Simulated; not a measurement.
# NbOCl3 (NbCl3O): inputs that go wrong

3 inputs were typed for NbOCl3 (NbCl3O). Each is run as it stands; the log then has to tell whether the result can be used.

Method: the settings change from run to run; program: unnamed code, Gaussian basis.

1 further run of the same task is left out (set aside as unsound or not needed). Runs told in other sessions of the task aren't counted.

### Step 1. The relaxed structure

An earlier PBE-D4/def2-SVP relaxation fixed the geometry. Nb takes a core potential in def2 sets; no spin-orbit term is included.

5 atoms, charge 0, spin multiplicity 1.

Atoms are counted from 1 here; the program's logs count them from 0.

Bond lengths: Nb1–O2 1.699 Å, Nb1–Cl3 2.294 Å, Nb1–Cl4 2.294 Å, Nb1–Cl5 2.294 Å. Angles: O2–Nb1–Cl3 107.5°, O2–Nb1–Cl4 107.5°, O2–Nb1–Cl5 107.5°, Cl3–Nb1–Cl4 111.4°, Cl3–Nb1–Cl5 111.4°, Cl4–Nb1–Cl5 111.4°.

### Step 2. Attempt 1

in.yaml

```yaml
crystal:
  periodic: [false, false, false]
  atoms:
    - {symbol: Nb, position_ang: [0.000302, -0.000689, 0.074224]}
    - {symbol: O, position_ang: [0.008644, -0.015760, 1.772740]}
    - {symbol: Cl, position_ang: [2.184870, 0.011102, -0.626101]}
    - {symbol: Cl, position_ang: [-1.101693, 1.897422, -0.593467]}
    - {symbol: Cl, position_ang: [-1.092114, -1.892084, -0.627397]}
basis:
  gaussian: {orbitals: def2-SVP, fitting: {mean_field: cc-pVTZ-jkfit}}
total_charge: 1
magnetization: {spin_polarized: true, initial_magnetization: 1}
hamiltonian: {xc: {name: PBEsol}, dispersion: d3bj}
scf: {lower_state_search: off}
output: {forces: true}
```

The run is started by

```console
dft run in.yaml --threads 4 --pin off --events-out ev --progress --plain --max-ram 3916MiB
```

The log of the run:

```text
Functional definition: PBEsol
  name "PBEsol"
  cite "Perdew et al., Phys. Rev. Lett. 100, 136406 (2008) doi:10.1103/PhysRevLett.100.136406"
  cite "Perdew, Burke & Ernzerhof, Phys. Rev. Lett. 77, 3865 (1996) doi:10.1103/PhysRevLett.77.3865"
  parent pbesol
  exchange = pbesol_x
  correlation = pbesol_c
these checks for a lower state are left out or cut short: stability, starts, cluster_reference, orbital_swaps, neighbouring_geometries, increment
Error: <dir> the basis set cc-pVTZ-JKFIT has no functions for Nb
```

Run time: 0.05 s. Hardware: 4 threads of Arm Neoverse V2, shared host.

Diagnosis: The program refused the input. The fitting set named has no entry for an element of this molecule. Cure: leave the fitting key out, or name a set that covers all elements and suits the basis. The input also asks for charge 1 and multiplicity 2, not those of the species named; set them back first.

### Step 3. Attempt 2

in.yaml

```yaml
crystal:
  periodic: [false, false, false]
  atoms:
    - {symbol: Nb, position_ang: [-0.242683, -0.181280, 0.127981]}
    - {symbol: O, position_ang: [0.031529, -0.021985, 2.124884]}
    - {symbol: Cl, position_ang: [2.042444, -0.013120, -0.434518]}
    - {symbol: Cl, position_ang: [-1.308497, 2.031899, -0.587595]}
    - {symbol: Cl, position_ang: [-1.085610, -1.946438, -0.686895]}
basis:
  gaussian: {orbitals: ANO-RCC-VTZP, point_charges: [{charge: 2.00, position_ang: [4.989, -0.476, 0.231]}]}
total_charge: 1
magnetization: {spin_polarized: true, initial_magnetization: 1}
hamiltonian: {xc: {name: wB97X-D}}
scf: {omitted_lower_state_checks: [starts]}
```

Launched as before.

The log of the run:

```text
Error: YAML parse error: error: line 13 column 19: hamiltonian.xc: no functional is named "wB97X-D"; the names, which are not case-sensitive, are SVWN5, SPW92, PBE, PBE0, PBEsol, revPBE, revPBE0, RPBE, rPW86-PBE, HSE06, wPBEh, LC-wPBE, HISS, HF, BLYP, B3LYP, B3LYP5, BHLYP, CAM-B3LYP, r2SCAN, r2SCANh, r2SCAN0, r2SCAN50, B97, wB97, wB97X, wB97X-V, B97M-V, wB97M-V, B2PLYP, B2GP-PLYP, PBE0-DH, PBE-QIDH
  --> <input>:13:19
   |
11 | total_charge: 1
12 | magnetization: {spin_polarized: true, initial_magnetization: 1}
13 | hamiltonian: {xc: {name: wB97X-D}}
   |                   ^ hamiltonian.xc: no functional is named "wB97X-D"; the names, which are not case-sensitive, are SVWN5, SPW92, PBE, PBE0, PBEsol, revPBE, revPBE0, RPBE, rPW86-PBE, HSE06, wPBEh, LC-wPBE, HISS, HF, BLYP, B3LYP, B3LYP5, BHLYP, CAM-B3LYP, r2SCAN, r2SCANh, r2SCAN0, r2SCAN50, B97, wB97, wB97X, wB97X-V, B97M-V, wB97M-V, B2PLYP, B2GP-PLYP, PBE0-DH, PBE-QIDH
14 | scf: {omitted_lower_state_checks: [starts]}
   |
```

It took 0.05 s on 4 threads of Arm Neoverse V2, shared host.

**Diagnosis.** Refused before any calculation. The method's name isn't one that the program takes here. It also asks for charge 1 and multiplicity 2, another species or state than the molecule above. Its coordinates are also moved off the relaxed structure (shortest distance 2.02 Å, against 1.70 Å), and have to be restored too. To mend it, name a functional that the program knows, and remove the point charge, and set charge and spin to those of the species named.

### Step 4. Attempt 3

in.yaml

```yaml
crystal:
  periodic: [false, false, false]
  atoms:
    - {symbol: Nb, position_ang: [0.000302, -0.000689, 0.074224]}
    - {symbol: O, position_ang: [0.008644, -0.015760, 1.772740]}
    - {symbol: Cl, position_ang: [2.184870, 0.011102, -0.626101]}
    - {symbol: Cl, position_ang: [-1.101693, 1.897422, -0.593467]}
    - {symbol: Cl, position_ang: [-1.092114, -1.892084, -0.627397]}
basis:
  gaussian: {orbitals: def2-TZVP, final_grid: {core_spheres: 1, valence_spheres: 1, degree: 3}}
hamiltonian: {xc: {name: r2SCAN}}
scf: {omitted_lower_state_checks: [starts]}
```

Launched as before.

The log of the run:

```text
Functional definition: r2SCAN
  name "r2SCAN"
  cite "Furness, Kaplan, Ning, Perdew & Sun, J. Phys. Chem. Lett. 11, 8208 (2020) doi:10.1021/acs.jpclett.0c02405"
  cite "Furness, Kaplan, Ning, Perdew & Sun, J. Phys. Chem. Lett. 11, 9248 (2020) doi:10.1021/acs.jpclett.0c03077"
  parent r2scan
  parameter k0 = 0.174
  parameter k1 = 0.065
  parameter a1 = 4.9479
  exchange = r2scan_x(k0 = k0, k1 = k1, a1 = a1)
  correlation = r2scan_c
these checks for a lower state are left out or cut short: starts
1237 factors; their error is unknown
mean field evaluation 1: about -41163.2643 eV, gradient 7.4e1 eV
mean field evaluation 2: about -40947.8220 eV, gradient 2.5e2 eV
mean field evaluation 4: about -41169.0032 eV, gradient 4.0e1 eV
mean field evaluation 8: about -41172.8582 eV, gradient 5.7e-1 eV
mean field evaluation 16: about -41937.9564 eV, gradient 5.2e1 eV
mean field evaluation 32: about -42010.8522 eV, gradient 5.7e-2 eV
a density is far from that of the atoms, so the factors are made again for it
1555 factors; integrals over basis functions are off by at most 2.0e-4 eV
mean field -42010.81667048 eV, -1543.8690366859 hartree, gradient 4.2e-5 eV, S^2 0.000000; 0 other end points of the search recorded, 0 dependent functions left out
reference -42010.81671448 eV, -1543.8690383030 hartree; 36, 36 occupied and 146, 146 virtual orbitals, 1555 factors
Total energy: -42010.81671448 eV, -1543.8690383030 hartree
Checks for a lower state left out: starts
```

It took 8 s on 4 threads of Arm Neoverse V2, shared host.

What is wrong: It ended without an error, which proves nothing about the input. The integration grid is far too coarse. Its energy carries the error of the grid. Cure: drop final_grid and take the default grid.

### Step 5. How the tries ended

| attempt | level | ended | cause | time |
| --- | --- | --- | --- | --- |
| 1 | PBEsol/def2-SVP | refused | the fitting set named has no entry for an element of this molecule | 0.05 s |
| 2 | wB97X-D/ANO-RCC-VTZP | refused | the method's name isn't one that the program takes here | 0.05 s |
| 3 | r2SCAN/def2-TZVP | converged | the integration grid is far too coarse | 8 s |

In words: 2 refused, 1 converged. A refusal costs next to no computing time. The dangerous case is the input that converges on a wrong geometry, charge, spin, basis or grid: often only a look at the input shows it.
